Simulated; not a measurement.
# WH₂O+ (sextet): from Hartree-Fock to the top rungs, def2-SVP

Aim: climb from Hartree-Fock through coupled cluster for WH₂O+ (sextet) at one geometry and basis, and see what each rung misses.

Computed with an electronic-structure code, Gaussian basis. Level: def2-SVP, core rule «outside noble gas», up to 5 orbitals frozen.

To be run: UHF; CCSD(T) on ROHF; CCSD(T) on UHF; CISD; CCSDT(Q) on ROHF; CCSDT(Q) on UHF.

13 further runs of the same task are left out: 8 for a known fault of the program, 5 set aside as unsound or not needed.

**1. What is computed**

The geometry is a PBE0/def2-TZVP stationary point (not a proven minimum) of the parent state, kept for this charge and spin. No spin-orbit coupling is included. Elements past krypton take def2 core potentials.

4 atoms, charge 1, spin multiplicity 6.

Atoms are counted from 1 here; the program's logs count them from 0.

Bond lengths: W1–O2 2.152 Å, O2–H3 0.965 Å, O2–H4 0.965 Å. Angles: W1–O2–H3 124.1°, W1–O2–H4 124.1°, H3–O2–H4 111.8°.

In the tables R marks a restricted open-shell determinant and U an unrestricted one; energies count from the table's Hartree-Fock row.

**2. UHF**

in.yaml

```yaml
crystal:
  periodic: [false, false, false]
  atoms:
    - {symbol: W, position_ang: [0.000000, 0.000000, 0.197478]}
    - {symbol: O, position_ang: [0.000000, 0.000000, -1.954627]}
    - {symbol: H, position_ang: [0.000000, 0.799204, -2.495928]}
    - {symbol: H, position_ang: [0.000000, -0.799204, -2.495928]}
basis:
  gaussian: {orbitals: def2-SVP}
total_charge: 1
magnetization: {spin_polarized: true, initial_magnetization: 5}
hamiltonian: {xc: hf}
output: {orbitals: {seedname: orbitals}}
```

Command:

```
$ dft run in.yaml --threads 1 --pin off --events-out ev --progress --plain --max-ram 4096MiB --backend cpu
```

Output:

```text
Functional definition: HF
  name "HF"
  cite "Fock, Z. Phys. 61, 126 (1930) doi:10.1007/BF01340294"
  parent pbe
  exchange = exact_x
  correlation = 0
549 factors; integrals over basis functions are off by at most 1.2e-3 eV
mean field evaluation 1: about -3862.4426 eV, gradient 3.6e1 eV
mean field evaluation 2: about -3862.4472 eV, gradient 3.6e1 eV
mean field evaluation 4: about -3867.3365 eV, gradient 2.8e0 eV
mean field evaluation 8: about -3867.5120 eV, gradient 1.5e-1 eV
mean field evaluation 16: about -3866.8517 eV, gradient 1.8e0 eV
mean field evaluation 32: about -3866.0076 eV, gradient 3.3e-1 eV
mean field evaluation 64: about -3866.5129 eV, gradient 2.5e0 eV
mean field -3867.51316898 eV, -142.1284874655 hartree, gradient 1.9e-5 eV, S^2 8.755796; 0 other end points of the search recorded, 0 dependent functions left out
reference -3867.51316898 eV, -142.1284874655 hartree; 14, 9 occupied and 42, 47 virtual orbitals, 549 factors
Total energy: -3867.51316898 eV, -142.1284874655 hartree
```

Wall time 0.85 s (1 thread of AMD EPYC 7R13, shared host).

From the report: ⟨S²⟩ of the determinant 8.756 (pure sextet: 8.75).

**3. CCSD(T) on ROHF**

in.yaml, as its differences from that of step 2:

```diff
@@ -10,4 +10,4 @@
 total_charge: 1
-magnetization: {spin_polarized: true, initial_magnetization: 5}
-hamiltonian: {xc: hf}
-output: {orbitals: {seedname: orbitals}}
+magnetization: {spin_polarized: false, initial_magnetization: 5}
+correlation: {method: ccsd_t, electrons: outside_noble_gas}
+output: {forces: true}
```

Same command.

Output:

```text
Functional definition: HF
  name "HF"
  cite "Fock, Z. Phys. 61, 126 (1930) doi:10.1007/BF01340294"
  parent pbe
  exchange = exact_x
  correlation = 0
549 factors; integrals over basis functions are off by at most 1.2e-3 eV
mean field evaluation 1: about -3862.3061 eV, gradient 5.1e1 eV
mean field evaluation 2: about -3862.3101 eV, gradient 5.1e1 eV
mean field evaluation 4: about -3867.3318 eV, gradient 2.2e0 eV
mean field evaluation 8: about -3867.3802 eV, gradient 2.0e-2 eV
mean field evaluation 16: about -3867.3243 eV, gradient 2.2e0 eV
mean field evaluation 32: about -3866.1328 eV, gradient 4.1e-1 eV
mean field evaluation 64: about -3866.1322 eV, gradient 3.2e-1 eV
mean field evaluation 96: about -3865.6706 eV, gradient 1.9e-3 eV
mean field evaluation 128: about -3860.9605 eV, gradient 4.9e-1 eV
mean field evaluation 160: about -3865.6670 eV, gradient 1.1e-2 eV
mean field evaluation 192: about -3866.1346 eV, gradient 8.9e-3 eV
mean field evaluation 224: about -3867.3800 eV, gradient 5.8e-2 eV
mean field evaluation 256: about -3865.6668 eV, gradient 1.2e-1 eV
mean field evaluation 288: about -3865.0956 eV, gradient 2.1e0 eV
mean field evaluation 320: about -3859.7062 eV, gradient 1.2e0 eV
mean field -3867.38015456 eV, -142.1235992757 hartree, gradient 1.3e-6 eV, S^2 8.750000; 9 other end points of the search recorded, 0 dependent functions left out
mean field evaluation 352: about -3867.5132 eV, gradient 1.8e-4 eV
mean field evaluation 384: about -3865.9830 eV, gradient 1.8e-3 eV
determinant -3867.38015456 eV, -142.1235992757 hartree, with singles and doubles -3874.50667279 eV, -142.3854939901 hartree
determinant -3866.13459120 eV, -142.0778256665 hartree, with singles and doubles -3873.16880595 eV, -142.3363282904 hartree
determinant -3865.86488803 eV, -142.0679142576 hartree, with singles and doubles -3872.84434908 eV, -142.3244047206 hartree
determinant -3865.67061774 eV, -142.0607749563 hartree, with singles and doubles -3872.67721896 eV, -142.3182628021 hartree
determinant -3865.66695254 eV, -142.0606402627 hartree, with singles and doubles -3872.67153140 eV, -142.3180537879 hartree
determinant -3865.10236693 eV, -142.0398921242 hartree, with singles and doubles -3872.20091483 eV, -142.3007589479 hartree
5 core orbitals not correlated: weight in the atoms' cores, before any rotation towards them, 0.994 or more for the frozen orbitals, at most 0.004 for the correlated occupied ones
reference -3867.38015456 eV, -142.1235992757 hartree; 9, 4 occupied and 42, 47 virtual orbitals, 549 factors
second order -6.70169713 eV of doubles, -0.00744509 eV of singles
cycle   1  -7.12715702 eV  change   -6.4e-4 eV  update   1.4e-3
cycle   2  -7.12720922 eV  change   -5.2e-5 eV  update   1.0e-3
cycle   3  -7.12719524 eV  change    1.4e-5 eV  update   6.4e-4
cycle   4  -7.12715671 eV  change    3.9e-5 eV  update   1.8e-4
cycle   5  -7.12733020 eV  change   -1.7e-4 eV  update   6.5e-5
cycle   6  -7.12743193 eV  change   -1.0e-4 eV  update   2.3e-5
cycle   7  -7.12743320 eV  change   -1.3e-6 eV  update   1.4e-5
cycle   8  -7.12741797 eV  change    1.5e-5 eV  update   9.8e-6
cycle   9  -7.12742055 eV  change   -2.6e-6 eV  update   5.5e-6
cycle  10  -7.12742185 eV  change   -1.3e-6 eV  update   1.8e-6
cycle  11  -7.12742311 eV  change   -1.3e-6 eV  update   5.9e-7
perturbative correction -0.11479611 eV, -0.0042186793 hartree
the calculation of the forces begins
Total energy: -3874.62237378 eV, -142.3897459230 hartree
Atom 0 at     0.000000     0.000000     0.197478 Å, force     0.000000    -0.000000     0.018225 eV/Å
Atom 1 at     0.000000     0.000000    -1.954627 Å, force     0.000000     0.000000     0.741811 eV/Å
Atom 2 at     0.000000     0.799204    -2.495928 Å, force     0.000000     0.040868    -0.380018 eV/Å
Atom 3 at     0.000000    -0.799204    -2.495928 Å, force    -0.000000    -0.040868    -0.380018 eV/Å
Dipole moment:     0.000000    -0.000000    -0.682563 e Å
```

Wall time 14 s (1 thread of AMD EPYC 7R13, shared host).

From the report: correlation -7.2422 eV; T1 0.014; largest double amplitude 0.04.

**4. CCSD(T) on UHF**

in.yaml, as its differences from that of step 3:

```diff
@@ -10,3 +10,3 @@
 total_charge: 1
-magnetization: {spin_polarized: false, initial_magnetization: 5}
+magnetization: {spin_polarized: true, initial_magnetization: 5}
 correlation: {method: ccsd_t, electrons: outside_noble_gas}
```

Same command.

Output:

```text
Functional definition: HF
  name "HF"
  cite "Fock, Z. Phys. 61, 126 (1930) doi:10.1007/BF01340294"
  parent pbe
  exchange = exact_x
  correlation = 0
549 factors; integrals over basis functions are off by at most 1.2e-3 eV
mean field evaluation 1: about -3862.4426 eV, gradient 3.6e1 eV
mean field evaluation 2: about -3862.4472 eV, gradient 3.6e1 eV
mean field evaluation 4: about -3867.3365 eV, gradient 2.8e0 eV
mean field evaluation 8: about -3867.5120 eV, gradient 1.5e-1 eV
mean field evaluation 16: about -3862.4403 eV, gradient 3.6e1 eV
mean field evaluation 32: about -3866.0677 eV, gradient 3.4e0 eV
mean field evaluation 64: about -3866.2363 eV, gradient 9.7e-1 eV
mean field evaluation 96: about -3865.7844 eV, gradient 7.0e-4 eV
mean field evaluation 128: about -3865.2030 eV, gradient 8.0e-2 eV
mean field evaluation 160: about -3865.7874 eV, gradient 5.2e-2 eV
mean field evaluation 192: about -3865.9830 eV, gradient 5.7e-3 eV
mean field evaluation 224: about -3865.9797 eV, gradient 4.1e-1 eV
mean field evaluation 256: about -3865.7837 eV, gradient 1.8e-1 eV
mean field evaluation 288: about -3866.2541 eV, gradient 1.2e-1 eV
mean field evaluation 320: about -3866.3688 eV, gradient 1.9e0 eV
mean field -3867.51316898 eV, -142.1284874655 hartree, gradient 2.4e-6 eV, S^2 8.755796; 9 other end points of the search recorded, 0 dependent functions left out
determinant -3867.51316898 eV, -142.1284874655 hartree, with singles and doubles -3874.61616849 eV, -142.3895178828 hartree
determinant -3866.25442455 eV, -142.0822294610 hartree, with singles and doubles -3873.27017227 eV, -142.3400534342 hartree
determinant -3865.98304208 eV, -142.0722563389 hartree, with singles and doubles -3872.94490922 eV, -142.3281002373 hartree
determinant -3865.78824483 eV, -142.0650976723 hartree, with singles and doubles -3872.77720790 eV, -142.3219373277 hartree
determinant -3865.78438146 eV, -142.0649556957 hartree, with singles and doubles -3872.77121588 eV, -142.3217171250 hartree
determinant -3865.20264126 eV, -142.0435771378 hartree, with singles and doubles -3872.28523796 eV, -142.3038577659 hartree
5 core orbitals not correlated: weight in the atoms' cores, before any rotation towards them, 0.994 or more for the frozen orbitals, at most 0.004 for the correlated occupied ones
reference -3867.51316898 eV, -142.1284874655 hartree; 9, 4 occupied and 42, 47 virtual orbitals, 549 factors
second order -6.69278692 eV of doubles, -0.00000000 eV of singles
cycle   1  -7.10351598 eV  change   -5.2e-4 eV  update   1.2e-3
cycle   2  -7.10353146 eV  change   -1.5e-5 eV  update   9.0e-4
cycle   3  -7.10350310 eV  change    2.8e-5 eV  update   5.4e-4
cycle   4  -7.10348676 eV  change    1.6e-5 eV  update   1.4e-4
cycle   5  -7.10362438 eV  change   -1.4e-4 eV  update   4.9e-5
cycle   6  -7.10369936 eV  change   -7.5e-5 eV  update   1.8e-5
cycle   7  -7.10370200 eV  change   -2.6e-6 eV  update   1.1e-5
cycle   8  -7.10368949 eV  change    1.3e-5 eV  update   7.9e-6
cycle   9  -7.10369138 eV  change   -1.9e-6 eV  update   4.0e-6
cycle  10  -7.10369250 eV  change   -1.1e-6 eV  update   1.3e-6
cycle  11  -7.10369336 eV  change   -8.6e-7 eV  update   4.2e-7
perturbative correction -0.11459755 eV, -0.0042113823 hartree
the calculation of the forces begins
Total energy: -3874.73145989 eV, -142.3937547636 hartree
Atom 0 at     0.000000     0.000000     0.197478 Å, force    -0.000000     0.000000     0.024522 eV/Å
Atom 1 at     0.000000     0.000000    -1.954627 Å, force     0.000000    -0.000000     0.735035 eV/Å
Atom 2 at     0.000000     0.799204    -2.495928 Å, force     0.000000     0.040020    -0.379779 eV/Å
Atom 3 at     0.000000    -0.799204    -2.495928 Å, force     0.000000    -0.040020    -0.379779 eV/Å
Dipole moment:     0.000000    -0.000000    -0.682359 e Å
```

Run time: 13 s. Hardware: 1 thread of AMD EPYC 7R13, shared host.

From the report: ⟨S²⟩ of the determinant 8.756 (pure sextet: 8.75); correlation -7.2183 eV; T1 0.012; largest double amplitude 0.04.

(Continued in part 2 of 2.)
